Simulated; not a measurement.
# GeH2+ (doublet): PBE0, B3LYP, r2SCANh over a scan of the distance Ge1–H2, aug-cc-pVDZ

How well do these functionals follow the top wave-function level for GeH2+ (doublet) over a scan of the distance Ge1–H2?

Method: aug-cc-pVDZ, all electrons in the functionals; program: unnamed code, Gaussian basis.

Plan: PBE0, B3LYP, r2SCANh, at 1.264 Å; 1.363 Å; 1.552 Å; 1.681 Å; 1.861 Å; 2.113 Å; 2.454 Å; 2.877 Å; 3.351 Å; 4.141 Å; 5.405 Å.

20 further runs of the same task are left out: 2 for a known fault of the program, 15 that didn't finish, 3 set aside as unsound or not needed.

**1. The geometry**

The geometry derives from a PBE0/def2-TZVP stationary point (not a proven minimum). One bond is set to the value named and the two fragments are kept rigid. No spin-orbit coupling is included. The filled d shell of Ge may be among the frozen orbitals whatever the setting's name suggests; the logs give the count.

3 atoms, charge 1, spin multiplicity 2.

Atoms are counted from 1 here; the program's logs count them from 0.

Bond lengths: Ge1–H2 1.552 Å, Ge1–H3 1.552 Å. Angles: H2–Ge1–H3 120.9°.

No dispersion term is added. B3LYP takes the VWN-RPA correlation.

The geometry shown and the zero of energy belong to the point 1.552 Å. The yardstick, FCI, and other wave-function levels (R restricted, U unrestricted, valence and pair active spaces) come from earlier runs.

**2. PBE0, 1.264 Å**

Contents of in.yaml:

```yaml
crystal:
  periodic: [false, false, false]
  atoms:
    - {symbol: Ge, position_ang: [0.000000, -0.018745, -0.003378]}
    - {symbol: H, position_ang: [0.000000, 0.604545, -1.103017]}
    - {symbol: H, position_ang: [0.000000, 0.746375, 1.346484]}
basis:
  gaussian: {orbitals: aug-cc-pVDZ}
total_charge: 1
magnetization: {spin_polarized: true, initial_magnetization: 1}
hamiltonian: {xc: {name: PBE0}}
output: {orbitals: {seedname: orbitals}}
```

Launch:

```sh
> dft run in.yaml --threads 1 --pin off --events-out ev --progress --plain --max-ram 2393MiB
```

The program printed (excerpt; [...] marks lines left out):

```text
Functional definition: PBE0
  name "PBE0"
  cite "Adamo & Barone, J. Chem. Phys. 110, 6158 (1999) doi:10.1063/1.478522"
  cite "Perdew, Burke & Ernzerhof, Phys. Rev. Lett. 77, 3865 (1996) doi:10.1103/PhysRevLett.77.3865"
  parent pbe
[...]
576 factors; integrals over basis functions are off by at most 7.2e-4 eV
[...]
mean field -56531.06385592 eV, -2077.4782785738 hartree, gradient 2.7e-5 eV, S^2 0.751726; 0 other end points of the search recorded, 0 dependent functions left out
reference -56531.06387694 eV, -2077.4782793464 hartree; 17, 16 occupied and 37, 38 virtual orbitals, 576 factors
Total energy: -56531.06387694 eV, -2077.4782793464 hartree
```

Wall time 4.8 s (1 thread of AMD EPYC, shared host).

From the report: ⟨S²⟩ of the determinant 0.752 (pure doublet: 0.75).

**3. PBE0, 1.363 Å**

Contents of in.yaml:

```yaml
crystal:
  periodic: [false, false, false]
  atoms:
    - {symbol: Ge, position_ang: [0.000000, -0.019404, -0.002215]}
    - {symbol: H, position_ang: [0.000000, 0.652704, -1.187981]}
    - {symbol: H, position_ang: [0.000000, 0.745716, 1.347647]}
basis:
  gaussian: {orbitals: aug-cc-pVDZ}
total_charge: 1
magnetization: {spin_polarized: true, initial_magnetization: 1}
hamiltonian: {xc: {name: PBE0}}
output: {orbitals: {seedname: orbitals}}
```

Same command.

The program printed (excerpt; [...] marks lines left out):

```text
Functional definition: PBE0
  name "PBE0"
  cite "Adamo & Barone, J. Chem. Phys. 110, 6158 (1999) doi:10.1063/1.478522"
  cite "Perdew, Burke & Ernzerhof, Phys. Rev. Lett. 77, 3865 (1996) doi:10.1103/PhysRevLett.77.3865"
  parent pbe
[...]
576 factors; integrals over basis functions are off by at most 7.5e-4 eV
[...]
mean field -56531.72692580 eV, -2077.5026459426 hartree, gradient 3.1e-5 eV, S^2 0.751875; 0 other end points of the search recorded, 0 dependent functions left out
reference -56531.72694534 eV, -2077.5026466605 hartree; 17, 16 occupied and 37, 38 virtual orbitals, 576 factors
Total energy: -56531.72694534 eV, -2077.5026466605 hartree
```

Run time: 4.8 s. Hardware: 1 thread of AMD EPYC, shared host.

From the report: ⟨S²⟩ of the determinant 0.752 (pure doublet: 0.75).

**4. PBE0, 1.552 Å**

Contents of in.yaml:

```yaml
crystal:
  periodic: [false, false, false]
  atoms:
    - {symbol: Ge, position_ang: [0.000000, -0.020660, 0.000000]}
    - {symbol: H, position_ang: [0.000000, 0.744460, -1.349862]}
    - {symbol: H, position_ang: [0.000000, 0.744460, 1.349862]}
basis:
  gaussian: {orbitals: aug-cc-pVDZ}
total_charge: 1
magnetization: {spin_polarized: true, initial_magnetization: 1}
hamiltonian: {xc: {name: PBE0}}
output: {orbitals: {seedname: orbitals}}
```

The command is unchanged.

The program printed (excerpt; [...] marks lines left out):

```text
Functional definition: PBE0
  name "PBE0"
  cite "Adamo & Barone, J. Chem. Phys. 110, 6158 (1999) doi:10.1063/1.478522"
  cite "Perdew, Burke & Ernzerhof, Phys. Rev. Lett. 77, 3865 (1996) doi:10.1103/PhysRevLett.77.3865"
  parent pbe
[...]
576 factors; integrals over basis functions are off by at most 6.7e-4 eV
[...]
mean field -56532.11899612 eV, -2077.5170542609 hartree, gradient 1.5e-5 eV, S^2 0.752413; 0 other end points of the search recorded, 0 dependent functions left out
reference -56532.11901400 eV, -2077.5170549178 hartree; 17, 16 occupied and 37, 38 virtual orbitals, 576 factors
Total energy: -56532.11901400 eV, -2077.5170549178 hartree
```

Wall time 4.4 s (1 thread of AMD EPYC, shared host).

From the report: ⟨S²⟩ of the determinant 0.752 (pure doublet: 0.75).

**5. PBE0, 1.681 Å**

Contents of in.yaml:

```yaml
crystal:
  periodic: [false, false, false]
  atoms:
    - {symbol: Ge, position_ang: [0.000000, -0.021521, 0.001520]}
    - {symbol: H, position_ang: [0.000000, 0.807395, -1.460896]}
    - {symbol: H, position_ang: [0.000000, 0.743599, 1.351382]}
basis:
  gaussian: {orbitals: aug-cc-pVDZ}
total_charge: 1
magnetization: {spin_polarized: true, initial_magnetization: 1}
hamiltonian: {xc: {name: PBE0}}
output: {forces: true, orbitals: {seedname: orbitals}}
```

Same command.

The program printed:

```text
Functional definition: PBE0
  name "PBE0"
  cite "Adamo & Barone, J. Chem. Phys. 110, 6158 (1999) doi:10.1063/1.478522"
  cite "Perdew, Burke & Ernzerhof, Phys. Rev. Lett. 77, 3865 (1996) doi:10.1103/PhysRevLett.77.3865"
  parent pbe
  parameter a = 0.25
  parameter kappa = 0.804
  parameter beta = 0.06672455060314922
  exchange = (1 - a)*pbe_x(kappa = kappa, mu = beta*pi^2/3) + a*exact_x
  correlation = pbe_c(beta = beta)
576 factors; integrals over basis functions are off by at most 7.5e-4 eV
mean field evaluation 1: about -56531.6170 eV, gradient 6.7e0 eV
mean field evaluation 2: about -56531.9631 eV, gradient 2.4e0 eV
mean field evaluation 4: about -56532.0171 eV, gradient 5.1e-1 eV
mean field evaluation 8: about -56532.0211 eV, gradient 2.3e-2 eV
mean field evaluation 16: about -56532.0211 eV, gradient 5.3e-5 eV
mean field -56532.02107990 eV, -2077.5134559063 hartree, gradient 5.3e-5 eV, S^2 0.753446; 0 other end points of the search recorded, 0 dependent functions left out
the calculation of the forces begins
reference -56532.02109803 eV, -2077.5134565723 hartree; 17, 16 occupied and 37, 38 virtual orbitals, 576 factors
Total energy: -56532.02109803 eV, -2077.5134565723 hartree
Atom 0 at     0.000000    -0.021521     0.001520 Å, force     0.000000     0.579834    -1.392097 eV/Å
Atom 1 at     0.000000     0.807395    -1.460896 Å, force    -0.000000    -0.685724     1.263980 eV/Å
Atom 2 at     0.000000     0.743599     1.351382 Å, force    -0.000000     0.105890     0.128117 eV/Å
Dipole moment:     0.000000     0.078583    -0.002428 e Å
```

It took 5.5 s on 1 thread of AMD EPYC, shared host.

From the report: ⟨S²⟩ of the determinant 0.753 (pure doublet: 0.75).

From 1.552 Å: +2.3 kcal/mol.

Orbitals, density, ELF and potential are computed afterwards from the orbital file.

Frontier orbitals at PBE0/aug-cc-pVDZ (alpha spin), with the share of their density that lies nearest to each atom:

```csv
orbital,energy (eV),lies on
HOMO-1,-17.43,"H2, H3 about 41 % each; Ge1 19 %"
HOMO,-14.50,"Ge1 64 %; H2, H3 about 18 % each"
LUMO,-10.35,"Ge1 78 %; H2, H3 about 11 % each"
```

ELF in a plane through or near 3 of the atoms.

Values, 10 rows by 14 columns:
```
0.00 0.00 0.00 0.00 0.00 0.01 0.03 0.06 0.02 0.00 0.00 0.00 0.00 0.00
0.00 0.00 0.00 0.00 0.01 0.21 0.70 0.85 0.60 0.10 0.00 0.00 0.00 0.00
0.00 0.00 0.00 0.01 0.09 0.60 0.84 0.82 0.84 0.43 0.04 0.00 0.00 0.00
0.00 0.00 0.01 0.08 0.28 0.59 0.32 0.25 0.43 0.48 0.13 0.02 0.00 0.00
0.00 0.00 0.22 0.95 0.98 0.82 0.29 0.66 0.26 0.92 0.93 0.47 0.01 0.00
0.00 0.00 0.51 1.00 1.00 0.99 0.34 0.17 0.77 1.00 1.00 0.86 0.03 0.00
0.00 0.00 0.18 0.98 1.00 0.99 0.69 0.36 0.95 1.00 1.00 0.65 0.01 0.00
0.00 0.00 0.00 0.33 0.81 0.73 0.19 0.08 0.47 0.83 0.66 0.06 0.00 0.00
0.00 0.00 0.00 0.00 0.02 0.04 0.01 0.01 0.03 0.06 0.01 0.00 0.00 0.00
0.00 0.00 0.00 0.00 0.00 0.00 0.00 0.00 0.00 0.00 0.00 0.00 0.00 0.00
```
The map spans 8.1 Å across and 6.3 Å up, centred on the molecule. Atoms in the plane (x, y in Å): Ge1 (0.1, 0.5), H2 (-1.4, -0.2), H3 (1.4, -0.3).

On the surface of density 0.002 e/bohr³ the electrostatic potential runs from 5.90 to 9.86 V.

The spin density lies nearest to Ge1 65 %; H2, H3 about 18 % each.

**6. PBE0, 1.861 Å**

Contents of in.yaml:

```yaml
crystal:
  periodic: [false, false, false]
  atoms:
    - {symbol: Ge, position_ang: [0.000000, -0.022720, 0.003634]}
    - {symbol: H, position_ang: [0.000000, 0.894957, -1.615376]}
    - {symbol: H, position_ang: [0.000000, 0.742400, 1.353496]}
basis:
  gaussian: {orbitals: aug-cc-pVDZ}
total_charge: 1
magnetization: {spin_polarized: true, initial_magnetization: 1}
hamiltonian: {xc: {name: PBE0}}
output: {forces: true, orbitals: {seedname: orbitals}}
```

Same command.

The program printed:

```text
Functional definition: PBE0
  name "PBE0"
  cite "Adamo & Barone, J. Chem. Phys. 110, 6158 (1999) doi:10.1063/1.478522"
  cite "Perdew, Burke & Ernzerhof, Phys. Rev. Lett. 77, 3865 (1996) doi:10.1103/PhysRevLett.77.3865"
  parent pbe
  parameter a = 0.25
  parameter kappa = 0.804
  parameter beta = 0.06672455060314922
  exchange = (1 - a)*pbe_x(kappa = kappa, mu = beta*pi^2/3) + a*exact_x
  correlation = pbe_c(beta = beta)
576 factors; integrals over basis functions are off by at most 8.2e-4 eV
mean field evaluation 1: about -56531.2780 eV, gradient 6.4e0 eV
mean field evaluation 2: about -56531.6031 eV, gradient 2.5e0 eV
mean field evaluation 4: about -56531.6621 eV, gradient 5.0e-1 eV
mean field evaluation 8: about -56531.6663 eV, gradient 1.9e-2 eV
mean field evaluation 16: about -56531.6663 eV, gradient 1.4e-5 eV
mean field -56531.66627650 eV, -2077.5004171216 hartree, gradient 1.4e-5 eV, S^2 0.758326; 0 other end points of the search recorded, 0 dependent functions left out
the calculation of the forces begins
reference -56531.66629578 eV, -2077.5004178304 hartree; 17, 16 occupied and 37, 38 virtual orbitals, 576 factors
Total energy: -56531.66629578 eV, -2077.5004178304 hartree
Atom 0 at     0.000000    -0.022720     0.003634 Å, force    -0.000000     0.912277    -2.248446 eV/Å
Atom 1 at     0.000000     0.894957    -1.615376 Å, force    -0.000000    -1.098958     2.037873 eV/Å
Atom 2 at     0.000000     0.742400     1.353496 Å, force     0.000000     0.186682     0.210573 eV/Å
Dipole moment:     0.000000     0.087211    -0.016913 e Å
```

It took 4.5 s on 1 thread of AMD EPYC, shared host.

From the report: ⟨S²⟩ of the determinant 0.758 (pure doublet: 0.75).

From 1.552 Å: +10.4 kcal/mol.

**7. PBE0, 2.113 Å**

Contents of in.yaml:

```yaml
crystal:
  periodic: [false, false, false]
  atoms:
    - {symbol: Ge, position_ang: [0.000000, -0.024397, 0.006594]}
    - {symbol: H, position_ang: [0.000000, 1.017542, -1.831647]}
    - {symbol: H, position_ang: [0.000000, 0.740723, 1.356456]}
basis:
  gaussian: {orbitals: aug-cc-pVDZ}
total_charge: 1
magnetization: {spin_polarized: true, initial_magnetization: 1}
hamiltonian: {xc: {name: PBE0}}
output: {orbitals: {seedname: orbitals}}
```

Same command.

The program printed (excerpt; [...] marks lines left out):

```text
Functional definition: PBE0
  name "PBE0"
  cite "Adamo & Barone, J. Chem. Phys. 110, 6158 (1999) doi:10.1063/1.478522"
  cite "Perdew, Burke & Ernzerhof, Phys. Rev. Lett. 77, 3865 (1996) doi:10.1103/PhysRevLett.77.3865"
  parent pbe
[...]
576 factors; integrals over basis functions are off by at most 7.7e-4 eV
[...]
mean field -56531.08603257 eV, -2077.4790935505 hartree, gradient 6.5e-5 eV, S^2 0.784774; 0 other end points of the search recorded, 0 dependent functions left out
reference -56531.08605417 eV, -2077.4790943444 hartree; 17, 16 occupied and 37, 38 virtual orbitals, 576 factors
Total energy: -56531.08605417 eV, -2077.4790943444 hartree
```

Run time: 4 s. Hardware: 1 thread of AMD EPYC, shared host.

From the report: ⟨S²⟩ of the determinant 0.785 (pure doublet: 0.75).

From 1.552 Å: +23.8 kcal/mol.

**8. PBE0, 2.454 Å**

Contents of in.yaml:

```yaml
crystal:
  periodic: [false, false, false]
  atoms:
    - {symbol: Ge, position_ang: [0.000000, -0.026668, 0.010599]}
    - {symbol: H, position_ang: [0.000000, 1.183423, -2.124301]}
    - {symbol: H, position_ang: [0.000000, 0.738452, 1.360461]}
basis:
  gaussian: {orbitals: aug-cc-pVDZ}
total_charge: 1
magnetization: {spin_polarized: true, initial_magnetization: 1}
hamiltonian: {xc: {name: PBE0}}
output: {orbitals: {seedname: orbitals}}
```

Launched as before.

The program printed (excerpt; [...] marks lines left out):

```text
Functional definition: PBE0
  name "PBE0"
  cite "Adamo & Barone, J. Chem. Phys. 110, 6158 (1999) doi:10.1063/1.478522"
  cite "Perdew, Burke & Ernzerhof, Phys. Rev. Lett. 77, 3865 (1996) doi:10.1103/PhysRevLett.77.3865"
  parent pbe
[...]
576 factors; integrals over basis functions are off by at most 8.0e-4 eV
[...]
mean field -56530.58900736 eV, -2077.4608282112 hartree, gradient 2.9e-5 eV, S^2 0.804773; 1 other end points of the search recorded, 0 dependent functions left out
reference -56530.58903154 eV, -2077.4608290997 hartree; 17, 16 occupied and 37, 38 virtual orbitals, 576 factors
Total energy: -56530.58903154 eV, -2077.4608290997 hartree
```

Run time: 5.5 s. Hardware: 1 thread of AMD EPYC, shared host.

From the report: ⟨S²⟩ of the determinant 0.805 (pure doublet: 0.75).

From 1.552 Å: +35.3 kcal/mol.

**9. PBE0, 2.877 Å**

Contents of in.yaml:

```yaml
crystal:
  periodic: [false, false, false]
  atoms:
    - {symbol: Ge, position_ang: [0.000000, -0.029484, 0.015567]}
    - {symbol: H, position_ang: [0.000000, 1.389192, -2.487329]}
    - {symbol: H, position_ang: [0.000000, 0.735636, 1.365429]}
basis:
  gaussian: {orbitals: aug-cc-pVDZ}
total_charge: 1
magnetization: {spin_polarized: true, initial_magnetization: 1}
hamiltonian: {xc: {name: PBE0}}
output: {forces: true, orbitals: {seedname: orbitals}}
```

The command is unchanged.

The program printed:

```text
Functional definition: PBE0
  name "PBE0"
  cite "Adamo & Barone, J. Chem. Phys. 110, 6158 (1999) doi:10.1063/1.478522"
  cite "Perdew, Burke & Ernzerhof, Phys. Rev. Lett. 77, 3865 (1996) doi:10.1103/PhysRevLett.77.3865"
  parent pbe
  parameter a = 0.25
  parameter kappa = 0.804
  parameter beta = 0.06672455060314922
  exchange = (1 - a)*pbe_x(kappa = kappa, mu = beta*pi^2/3) + a*exact_x
  correlation = pbe_c(beta = beta)
576 factors; integrals over basis functions are off by at most 8.1e-4 eV
mean field evaluation 1: about -56528.9862 eV, gradient 9.4e0 eV
mean field evaluation 2: about -56529.7762 eV, gradient 6.3e0 eV
mean field evaluation 4: about -56530.3622 eV, gradient 4.2e-1 eV
mean field evaluation 8: about -56530.3676 eV, gradient 2.0e-2 eV
mean field evaluation 16: about -56530.3677 eV, gradient 1.6e-4 eV
mean field -56530.36767513 eV, -2077.4526944015 hartree, gradient 2.8e-5 eV, S^2 0.767942; 1 other end points of the search recorded, 0 dependent functions left out
the calculation of the forces begins
reference -56530.36770203 eV, -2077.4526953901 hartree; 17, 16 occupied and 37, 38 virtual orbitals, 576 factors
Total energy: -56530.36770203 eV, -2077.4526953901 hartree
Atom 0 at     0.000000    -0.029484     0.015567 Å, force    -0.000000    -0.351528    -0.843953 eV/Å
Atom 1 at     0.000000     1.389192    -2.487329 Å, force     0.000000    -0.092713     0.284589 eV/Å
Atom 2 at     0.000000     0.735636     1.365429 Å, force     0.000000     0.444241     0.559364 eV/Å
Dipole moment:     0.000000     0.118446    -0.079136 e Å
```

Run time: 5.5 s. Hardware: 1 thread of AMD EPYC, shared host.

From the report: ⟨S²⟩ of the determinant 0.768 (pure doublet: 0.75).

From 1.552 Å: +40.4 kcal/mol.

**10. PBE0, 3.351 Å**

Contents of in.yaml:

```yaml
crystal:
  periodic: [false, false, false]
  atoms:
    - {symbol: Ge, position_ang: [0.000000, -0.032639, 0.021135]}
    - {symbol: H, position_ang: [0.000000, 1.619770, -2.894126]}
    - {symbol: H, position_ang: [0.000000, 0.732481, 1.370997]}
basis:
  gaussian: {orbitals: aug-cc-pVDZ}
total_charge: 1
magnetization: {spin_polarized: true, initial_magnetization: 1}
hamiltonian: {xc: {name: PBE0}}
output: {orbitals: {seedname: orbitals}}
```

Launched as before.

The program printed (excerpt; [...] marks lines left out):

```text
Functional definition: PBE0
  name "PBE0"
  cite "Adamo & Barone, J. Chem. Phys. 110, 6158 (1999) doi:10.1063/1.478522"
  cite "Perdew, Burke & Ernzerhof, Phys. Rev. Lett. 77, 3865 (1996) doi:10.1103/PhysRevLett.77.3865"
  parent pbe
[...]
576 factors; integrals over basis functions are off by at most 8.2e-4 eV
[...]
mean field -56530.27475158 eV, -2077.4492795242 hartree, gradient 1.8e-5 eV, S^2 0.752606; 3 other end points of the search recorded, 0 dependent functions left out
reference -56530.27478175 eV, -2077.4492806327 hartree; 17, 16 occupied and 37, 38 virtual orbitals, 576 factors
Total energy: -56530.27478175 eV, -2077.4492806327 hartree
```

Wall time 4.3 s (1 thread of AMD EPYC, shared host).

From the report: ⟨S²⟩ of the determinant 0.753 (pure doublet: 0.75).

From 1.552 Å: +42.5 kcal/mol.

Orbitals, density, ELF and potential are computed afterwards from the orbital file.

Frontier orbitals at PBE0/aug-cc-pVDZ (alpha spin), with the share of their density that lies nearest to each atom:

```csv
orbital,energy (eV),lies on
HOMO,-13.62,H2 90 %; Ge1 7 %
LUMO,-10.07,Ge1 86 %; H3 14 %
```

ELF in a plane through or near 3 of the atoms.

Ten even steps from ' ' (0.00) to '@' (1.00):
```
                                                        
                          ::--==--..                    
                      ::++%%@@@@@@##::                  
                      ==%%@@@@@@@@@@++..                
                      **@@@@@@@@%%##==..                
          ::----      ##@@@@##==----::..                
        ::##@@%%--    ##@@##------......                
      ..**@@@@@@##::  **%%++--****::::::..              
      ++@@@@@@@@@@##  --##--::++##::++##%%**::          
      ##@@@@@@@@@@@@..::++--..====--%%@@@@@@++          
      %%@@@@@@@@@@@@::..--::::::::##@@@@@@@@**          
      ##@@@@@@@@@@@@==  ......--++@@@@@@@@@@##          
      ==@@@@@@@@@@@@==        ==%%@@@@@@@@@@**          
      ..**@@@@@@@@@@==        --##@@@@@@@@@@--          
        ::##@@@@@@%%::        ..**@@@@@@@@##            
            ..--::..            ..++##**--              
                                  ......                
                                                        
                                                        
                                                        
```
The map spans 10.3 Å across and 6.5 Å up, centred on the molecule. Atoms in the plane (x, y in Å): Ge1 (0.7, 0.6), H2 (-2.5, -0.2), H3 (1.8, -0.5).

On the surface of density 0.002 e/bohr³ the electrostatic potential runs from 4.13 to 9.59 V.

The spin density lies nearest to H2 91 %; Ge1 7 %.

**11. PBE0, 4.141 Å**

Contents of in.yaml:

```yaml
crystal:
  periodic: [false, false, false]
  atoms:
    - {symbol: Ge, position_ang: [0.000000, -0.037899, 0.030414]}
    - {symbol: H, position_ang: [0.000000, 2.004067, -3.572121]}
    - {symbol: H, position_ang: [0.000000, 0.727221, 1.380276]}
basis:
  gaussian: {orbitals: aug-cc-pVDZ}
total_charge: 1
magnetization: {spin_polarized: true, initial_magnetization: 1}
hamiltonian: {xc: {name: PBE0}}
output: {forces: true, orbitals: {seedname: orbitals}}
```

Same command.

The program printed:

```text
Functional definition: PBE0
  name "PBE0"
  cite "Adamo & Barone, J. Chem. Phys. 110, 6158 (1999) doi:10.1063/1.478522"
  cite "Perdew, Burke & Ernzerhof, Phys. Rev. Lett. 77, 3865 (1996) doi:10.1103/PhysRevLett.77.3865"
  parent pbe
  parameter a = 0.25
  parameter kappa = 0.804
  parameter beta = 0.06672455060314922
  exchange = (1 - a)*pbe_x(kappa = kappa, mu = beta*pi^2/3) + a*exact_x
  correlation = pbe_c(beta = beta)
576 factors; integrals over basis functions are off by at most 8.2e-4 eV
mean field evaluation 1: about -56524.1773 eV, gradient 1.2e1 eV
mean field evaluation 2: about -56513.0066 eV, gradient 2.4e1 eV
mean field evaluation 4: about -56530.1961 eV, gradient 9.2e-1 eV
mean field evaluation 8: about -56530.2100 eV, gradient 1.6e-1 eV
mean field evaluation 16: about -56530.2105 eV, gradient 4.4e-4 eV
mean field -56530.21048211 eV, -2077.4469176645 hartree, gradient 2.3e-5 eV, S^2 0.750066; 3 other end points of the search recorded, 0 dependent functions left out
the calculation of the forces begins
reference -56530.21052318 eV, -2077.4469191739 hartree; 17, 16 occupied and 37, 38 virtual orbitals, 576 factors
Total energy: -56530.21052318 eV, -2077.4469191739 hartree
Atom 0 at     0.000000    -0.037899     0.030414 Å, force    -0.000000    -0.348538    -0.658843 eV/Å
Atom 1 at     0.000000     2.004067    -3.572121 Å, force     0.000000    -0.017720     0.042403 eV/Å
Atom 2 at     0.000000     0.727221     1.380276 Å, force     0.000000     0.366258     0.616440 eV/Å
Dipole moment:     0.000000     0.026450     0.099634 e Å
```

Run time: 6 s. Hardware: 1 thread of AMD EPYC, shared host.

From the report: ⟨S²⟩ of the determinant 0.750 (pure doublet: 0.75).

From 1.552 Å: +44.0 kcal/mol.

(Continued in part 2 of 3.)
